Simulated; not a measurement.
# SrMgO3 (P1): relaxation of the atoms with PBEsol

Aim: the relaxation of the atoms of SrMgO3 with PBEsol.

Program: an electronic-structure code. These are calculated values, not measurements. Logs are shortened: lines on timing, memory, paths and dates and some standing lists are left out, and cuts for length are marked.

## Step 1: The cell of the first run

The typed cell holds 5 atoms: a = 4.026 Å, b = 4.026 Å, c = 4.026 Å, α = 90.00°, β = 90.00°, γ = 90.00°.

The cell comes from a database or a generator and needn't be the stable form of this composition.

## Step 2: Relaxation of the atoms, PBEsol (atoms moved at random, drawn with an rms of 0.15 Å)

File input.yaml:

```yaml
crystal:
  lattice:
    - [4.02557, 0.0, 0.0]
    - [0.0, 4.02557, 0.0]
    - [0.0, 0.0, 4.02557]
  atoms:
    - { symbol: Sr, position: [0.990082, 0.995207, 0.973981] }
    - { symbol: Mg, position: [0.499232, 0.504699, 0.524757] }
    - { symbol: O, position: [0.021643, 0.548024, 0.465104] }
    - { symbol: O, position: [0.474869, 0.066772, 0.514996] }
    - { symbol: O, position: [0.518878, 0.492305, 0.038717] }
hamiltonian:
  xc: pbesol
  pseudopotentials: { kind: paw }
kpoints:
  mp_grid: { grid: [7, 7, 7] }
scf:
  occupations: { method: fermi_dirac, width: 0.02 }
output:
  forces: true
  stress: true
relax:
  f_tol: 0.01
  max_steps: 40
```

Potentials or basis: built-in PAW.

On the command line:

```bash
$ dft run input.yaml --threads 2 --pin off --max-ram 5632MiB --backend cpu --events-out ev --progress --plain --runs-dir out
```

Output:

```text
Warning: output.stress: scf.convergence.dr2_threshold = 1e-7 eV (the SCF's general default) is looser than the 5e-10 eV advised for a printed stress (1e-10 eV for each atom of the cell: 5). What an SCF threshold leaves in a stress goes as its square root, and in the free energy as the threshold itself, and one threshold admits the most on a small cell: of the crystals measured, under no hybrid functional and no lock of the moments, on runs that ended without the residual-converged pass, on stresses that held no estimate of that error, the worst erred by over 100 MPa in a component at 1e-7 eV an atom and by under 5 at 1e-10. Every solve of this run answers to scf.convergence.dr2_threshold, and the tensor of one is reported: a single SCF on the reported geometry and on this run's grids (its basis.xc_grid and basis.ecutrho_ratio typed), with scf.convergence.dr2_threshold at 5e-10 eV or tighter, prints it and tightens no other solve. Else set scf.convergence.dr2_threshold to 5e-10 eV or tighter. The threshold is an SCF's pass mark: one that does not reach it within its budget of iterations ends unconverged, or closes short of it on a stop that the run arms, and scf.convergence.dr2_threshold's page says what that costs each kind of run
Warning: RAYON_NUM_THREADS=2 ignored (pool sized by the plan → 2); use --threads N
Engine: dft, x86_64-unknown-linux-gnu
Pseudopotentials: kind: paw
Pseudopotential: Sr, paw, valence charge 10, recommended cutoff 420 eV (normal), Sr.paw
Pseudopotential: Mg, paw, valence charge 10, recommended cutoff 420 eV (normal), Mg.paw
Pseudopotential: O, paw, valence charge 6, recommended cutoff 420 eV (normal), O.paw
Functional definition: PBEsol
  exchange = pbesol_x
  correlation = pbesol_c
Crystal: 5 atoms, lattice volume = 65.235 Å³
Basis set: ecut = 420 eV, 1309 PW (Γ), exchange–correlation on 54×54×54 points (8 copies of the dense FFT grid, shifted against one another)
Bands: 24, of which v1, the nominal top of the filled ones, is band 19 counted from 1 (18 counted from 0)
Symmetry: 1 space group operations
Space group: P1 (ITA 1), of the structure as read, at distance tolerance 4.0e-5 Å
k-points: 172 of 343 (time reversal used)
Non-local potential: Sr, projectors of the file, l = 0: 3, l = 1: 2, l = 2: 2
Non-local potential: Mg, projectors of the file, l = 0: 3, l = 1: 2, l = 2: 1
Non-local potential: O, projectors of the file, l = 0: 2, l = 1: 2, l = 2: 1
PAW form: soft (Blöchl's): semilocal exchange-correlation on the pseudo side does not see the compensation charge
PAW frozen core: Sr, regenerated for the run's functional, and the local potential with it (the file was generated under x = pbe(κ = 0.804, μ = 0.2195149727645171), c = pbe(β = 0.06672455060314922))
PAW frozen core: Mg, regenerated for the run's functional, and the local potential with it (the file was generated under x = pbe(κ = 0.804, μ = 0.2195149727645171), c = pbe(β = 0.06672455060314922))
PAW frozen core: O, regenerated for the run's functional, and the local potential with it (the file was generated under x = pbe(κ = 0.804, μ = 0.2195149727645171), c = pbe(β = 0.06672455060314922))
PAW one-centre angular grid: Sr, 110 points (default); XC on 64 Gauss nodes
PAW one-centre angular grid: Mg, 110 points (default); XC on 64 Gauss nodes
PAW one-centre angular grid: O, 110 points (default); XC on 64 Gauss nodes
Initial density: superposition of atomic densities (neutral atoms: chi_scale 0, normalization atom), corrected by the library's trained network
Initial wavefunctions: pseudopotential atomic-orbital guess
Functional: x = pbesol(κ = 0.804, μ = 0.12345679012345678), c = pbesol(β = 0.046)
SCF iter   1: F=—  HF=-7087.775445 eV  |F-HF|=—  |Δ(HF+E_count)|=         —  Δρ=1.22e-2  dr2=6.66e-2  ethr=1.77e-3  ⟨swp⟩=7.4  Hψ=23380  notcnv=0
preconditioner: auto → Kerker (q_TF=auto, 2.493 Å⁻¹)  [metal: Δε(μ)=0.000 eV  Ē_g=13.525 eV  σ=0.020 eV  W_gap=0.00  n_scr=18 (ndim 8)  ℏωp=24.3 eV  f_vac=0.000  D(μ)=10.77/eV (n_scr^D=178)]
SCF iter   2: F=—  HF=-7087.757836 eV  |F-HF|=—  |Δ(HF+E_count)|=   1.76e-2  Δρ=4.89e-3  dr2=1.46e-2  ethr=1.75e-4  ⟨swp⟩=2.0  Hψ=8133  notcnv=0
SCF iter   3: F=—  HF=-7087.754234 eV  |F-HF|=—  |Δ(HF+E_count)|=   3.60e-3  Δρ=1.40e-3  dr2=5.54e-4  ethr=3.84e-5  ⟨swp⟩=2.3  Hψ=7262  notcnv=0
SCF iter   4: F=—  HF=-7087.754176 eV  |F-HF|=—  |Δ(HF+E_count)|=   5.76e-5  Δρ=6.53e-4  dr2=3.14e-4  ethr=1.46e-6  ⟨swp⟩=2.0  Hψ=6621  notcnv=0
SCF iter   5: F=—  HF=-7087.754127 eV  |F-HF|=—  |Δ(HF+E_count)|=   4.91e-5  Δρ=2.44e-4  dr2=6.21e-5  ethr=8.27e-7  ⟨swp⟩=1.9  Hψ=5562  notcnv=0
SCF iter   6: F=—  HF=-7087.754116 eV  |F-HF|=—  |Δ(HF+E_count)|=   1.11e-5  Δρ=1.16e-4  dr2=1.30e-5  ethr=1.63e-7  ⟨swp⟩=2.4  Hψ=5487  notcnv=0
SCF iter   7: F=—  HF=-7087.754114 eV  |F-HF|=—  |Δ(HF+E_count)|=   2.66e-6  Δρ=5.81e-5  dr2=2.75e-6  ethr=3.43e-8  ⟨swp⟩=2.1  Hψ=6180  notcnv=0
SCF iter   8: F=-7087.754113 eV  HF=-7087.754113 eV  |F-HF|=3.40e-7  |Δ(HF+E_count)|=   7.01e-7  Δρ=2.66e-5  dr2=4.32e-7  ethr=6.58e-9  ⟨swp⟩=4.0  Hψ=13926  notcnv=0
SCF 1 converged in 8 iterations: F = -7087.754113 eV  dr2 = 4.32e-7
relax step   1: F+E_penalty+E_count = -7087.75411258 eV  Δ(F+E_penalty+E_count) = +0.000e0 eV  max|allowed force component| = 4.100e0 eV/Å  Δτ_max = 0.0000 Å  (8 SCF iters, dr2 threshold 2.50e-6 eV, accepted)
Initial density: handed on by an earlier stage of this run
Initial wavefunctions: those handed on with the density
iter 1 solved again at ethr=8.92e-4 eV; its pass at ethr=3.10e-3 eV (dr2=3.39e-1 eV) is discarded
SCF iter   1: F=—  HF=-7088.327454 eV  |F-HF|=—  |Δ(HF+E_count)|=         —  Δρ=2.56e-2  dr2=3.50e-1  ethr=8.92e-4  ⟨swp⟩=1.0  Hψ=24797  notcnv=0
[... 16 lines left out ...]
SCF iter   5: F=—  HF=-7088.468378 eV  |F-HF|=—  |Δ(HF+E_count)|=   3.26e-5  Δρ=5.36e-4  dr2=1.43e-4  ethr=2.16e-6  ⟨swp⟩=2.0  Hψ=7029  notcnv=0
SCF iter   6: F=—  HF=-7088.468374 eV  |F-HF|=—  |Δ(HF+E_count)|=   3.61e-6  Δρ=1.59e-4  dr2=1.91e-5  ethr=2.63e-7  ⟨swp⟩=3.7  Hψ=17190  notcnv=0
SCF iter   7: F=-7088.468372 eV  HF=-7088.468374 eV  |F-HF|=1.74e-6  |Δ(HF+E_count)|=   3.16e-7  Δρ=7.90e-5  dr2=2.98e-6  ethr=5.03e-8  ⟨swp⟩=4.0  Hψ=13776  notcnv=0
SCF 3 converged in 7 iterations: F = -7088.468372 eV  dr2 = 2.98e-6
relax step   3: F+E_penalty+E_count = -7088.46837196 eV  Δ(F+E_penalty+E_count) = -2.461e-1 eV  max|allowed force component| = 3.006e-2 eV/Å  Δτ_max = 0.1367 Å  (7 SCF iters, dr2 threshold 1.00e-4 eV, accepted)
iter 1 solved again at ethr=7.34e-9 eV; its pass at ethr=3.10e-3 eV (dr2=2.79e-6 eV) is discarded
SCF iter   1: F=—  HF=-7088.468525 eV  |F-HF|=—  |Δ(HF+E_count)|=         —  Δρ=7.84e-5  dr2=2.81e-6  ethr=7.34e-9  ⟨swp⟩=1.0  Hψ=12388  notcnv=0
preconditioner: auto → Kerker (q_TF=auto, 2.493 Å⁻¹)  [metal: Δε(μ)=0.000 eV  Ē_g=13.743 eV  σ=0.020 eV  W_gap=0.00  n_scr=18 (ndim 8)  ℏωp=24.3 eV  f_vac=0.000  D(μ)=13.30/eV (n_scr^D=250)]
SCF iter   2: F=—  HF=-7088.468374 eV  |F-HF|=—  |Δ(HF+E_count)|=   1.51e-4  Δρ=2.85e-5  dr2=8.86e-7  ethr=7.34e-9  ⟨swp⟩=2.0  Hψ=7430  notcnv=0
SCF iter   3: F=—  HF=-7088.468374 eV  |F-HF|=—  |Δ(HF+E_count)|=   2.73e-8  Δρ=1.66e-5  dr2=3.48e-7  ethr=2.33e-9  ⟨swp⟩=1.0  Hψ=4128  notcnv=0
iter 4 did not close the SCF: its close was put off for the readings that it lacked (scf_convergence_deferred on its scf_iter line)
SCF iter   4: F=-7088.468373 eV  HF=-7088.468373 eV  |F-HF|=1.70e-8  |Δ(HF+E_count)|=   3.45e-8  Δρ=7.94e-6  dr2=3.16e-8  ethr=9.17e-10  ⟨swp⟩=2.3  Hψ=5831  notcnv=0
iter 5 did not close the SCF: its close was put off for the readings that it lacked (scf_convergence_deferred on its scf_iter line)
SCF iter   5: F=-7088.468373 eV  HF=-7088.468373 eV  |F-HF|=8.42e-9  |Δ(HF+E_count)|=   4.43e-9  Δρ=3.83e-6  dr2=1.08e-8  ethr=8.32e-11  ⟨swp⟩=2.6  Hψ=6507  notcnv=0
SCF iter   6: F=-7088.468373 eV  HF=-7088.468373 eV  |F-HF|=1.42e-9  |Δ(HF+E_count)|=  4.64e-11  Δρ=1.75e-6  dr2=1.94e-9  ethr=2.84e-11  ⟨swp⟩=2.2  Hψ=11539  notcnv=0
SCF 4 converged in 6 iterations: F = -7088.468373 eV  dr2 = 1.94e-9
relax step   4: F+E_penalty+E_count = -7088.46837346 eV  Δ(F+E_penalty+E_count) = -1.499e-6 eV  max|allowed force component| = 3.015e-2 eV/Å  Δτ_max = 0.0000 Å  (6 SCF iters, accepted)
SCF iter   1: F=—  HF=-7088.469059 eV  |F-HF|=—  |Δ(HF+E_count)|=         —  Δρ=1.27e-3  dr2=3.04e-4  ethr=6.04e-5  ⟨swp⟩=3.9  Hψ=10187  notcnv=0
preconditioner: auto → Kerker (q_TF=auto, 2.493 Å⁻¹)  [metal: Δε(μ)=0.008 eV  Ē_g=13.762 eV  σ=0.020 eV  W_gap=0.10  n_scr=18 (ndim 8)  ℏωp=24.3 eV  f_vac=0.000  D(μ)=13.31/eV (n_scr^D=250)]
SCF iter   2: F=—  HF=-7088.469068 eV  |F-HF|=—  |Δ(HF+E_count)|=   8.29e-6  Δρ=6.96e-4  dr2=1.15e-4  ethr=8.01e-7  ⟨swp⟩=1.0  Hψ=5514  notcnv=0
SCF iter   3: F=—  HF=-7088.469074 eV  |F-HF|=—  |Δ(HF+E_count)|=   6.00e-6  Δρ=1.20e-4  dr2=1.11e-5  ethr=3.02e-7  ⟨swp⟩=1.0  Hψ=4216  notcnv=0
SCF iter   4: F=—  HF=-7088.468915 eV  |F-HF|=—  |Δ(HF+E_count)|=   1.58e-4  Δρ=8.29e-5  dr2=3.15e-6  ethr=2.92e-8  ⟨swp⟩=2.0  Hψ=7396  notcnv=0
SCF iter   5: F=—  HF=-7088.468915 eV  |F-HF|=—  |Δ(HF+E_count)|=   1.04e-7  Δρ=2.98e-5  dr2=3.69e-7  ethr=8.30e-9  ⟨swp⟩=1.4  Hψ=4786  notcnv=0
SCF iter   6: F=-7088.468915 eV  HF=-7088.468915 eV  |F-HF|=6.25e-9  |Δ(HF+E_count)|=   1.59e-8  Δρ=8.13e-6  dr2=2.45e-8  ethr=2.63e-10  ⟨swp⟩=4.8  Hψ=15092  notcnv=0
SCF 5 converged in 6 iterations: F = -7088.468915 eV  dr2 = 2.45e-8
relax step   5: F+E_penalty+E_count = -7088.46891528 eV  Δ(F+E_penalty+E_count) = -5.418e-4 eV  max|allowed force component| = 1.407e-3 eV/Å  Δτ_max = 0.0172 Å  (6 SCF iters, accepted)
SCF converged after 6 iterations
Free energy (F): -7088.468915 eV
Harris-Foulkes:  -7088.468915 eV  (|F-HF|=6.25e-9)
Internal energy: -7088.452353 eV  (E = F + TS)
E sigma→0 (E₀):  -7088.460634 eV
Entropy (-TS):   -0.016562 eV (-3.312 meV/atom)
Fermi energy:    6.153139 eV
--- Per-component energies (eV) ---
  E_band       = -402.394118
  E_kinetic    = 838.936843
  E_local      = -3088.948120  (includes V_loc(G=0)·N_el)
  E_nonlocal   = 444.705833
  E_hartree    = 1025.649855
  E_xc         = -417.964041
  E_vxc        = -477.900231  (∫ρ·V_xc dr)
  E_paw        = -3379.439917  (= ΣΔE_a)
  E_vpaw       = -170.493908  (= ΣTr[D̂ρ^β])
  E_aug_tail   = 0.006992  (compensation charges beyond the density's cutoff)
  E_ewald      = -2511.698872
  E_core_change = 0.299073  (= ΣΔE_core)
  E_smearing   = -0.016562  (= −TS)
  E_closure    = -0.000000  (closes the sum)
  Σ components = -7088.468915   (vs F -7088.468915, Δ=0.00e0)
--- Forces (eV/Å), atoms counted from 1 ---
  atom   1  Sr    -0.00002402     0.00026911    -0.00024975
  atom   2  Mg    -0.00018636     0.00030484    -0.00038233
  atom   3  O      0.00014127    -0.00139578     0.00111254
  atom   4  O      0.00051631    -0.00006069    -0.00075470
  atom   5  O     -0.00043869     0.00094022     0.00025598
  max |Σ_I F_I| component: 5.77e-5 eV/Å
--- Stress (GPa, compression-positive) ---
       -5.090124       0.000166       0.000140
        0.000166      -5.090310       0.000336
        0.000140       0.000336      -5.090521
  P = ⅓ Tr σ = -5.0903 GPa (-50.903 kbar)
--- Relaxed structure (5 steps of the walk, 5 accepted, 0 SCFs on fresh bases) ---
  F+E_penalty+E_count = -7088.46891528 eV   max|allowed force component| = 1.407e-3 eV/Å
  atoms:
    - { symbol: Sr, position: [1.0009504308115584, 1.0213592222270775, 1.0035553030774376] }
    - { symbol: Mg, position: [0.5009437527543261, 0.5213917360526054, 0.5035194830717524] }
    - { symbol: O, position: [0.0009393847053532021, 0.5215860231721385, 0.5033595221388114] }
    - { symbol: O, position: [0.5008704974706568, 0.021400506472795993, 0.5036125727682081] }
    - { symbol: O, position: [0.5009999342581056, 0.5212695120753824, 0.0035081189437903694] }
```

Wall time 27 s (2 threads of AMD EPYC 9R14 (Zen 4), shared host); peak memory 0.61 GiB.

What came out:

| Quantity | Value |
| --- | --- |
| Free energy | -7088.4689 eV |
| Energy gained by relaxing | 143.0 meV/atom |
| Ionic steps | 5 |
| Pressure after relaxing | -5.1 GPa |

Step by step:
```tsv
step	energy change (eV)	largest force (eV/Å)
1	0.0000	4.1182
2	-0.4681	2.4416
3	-0.7143	0.0377
4	-0.7143	0.0377
5	-0.7148	0.0018
```

Final structure:
```
Sr Mg O
1.0
     4.02557    0.00000    0.00000
     0.00000    4.02557    0.00000
     0.00000    0.00000    4.02557
Sr Mg O
1 1 3
Direct
  0.00095 0.02136 0.00356
  0.50094 0.52139 0.50352
  0.00094 0.52159 0.50336
  0.50087 0.02140 0.50361
  0.50100 0.52127 0.00351
```

Caveat: the pressure holds a Pulay correction of +0.6 GPa for the finite cutoff; the PAW data sets come from PBE, with cores solved anew for the run's functional, which leaves a small shift of forces and pressure; the thresholds are loose for stress.
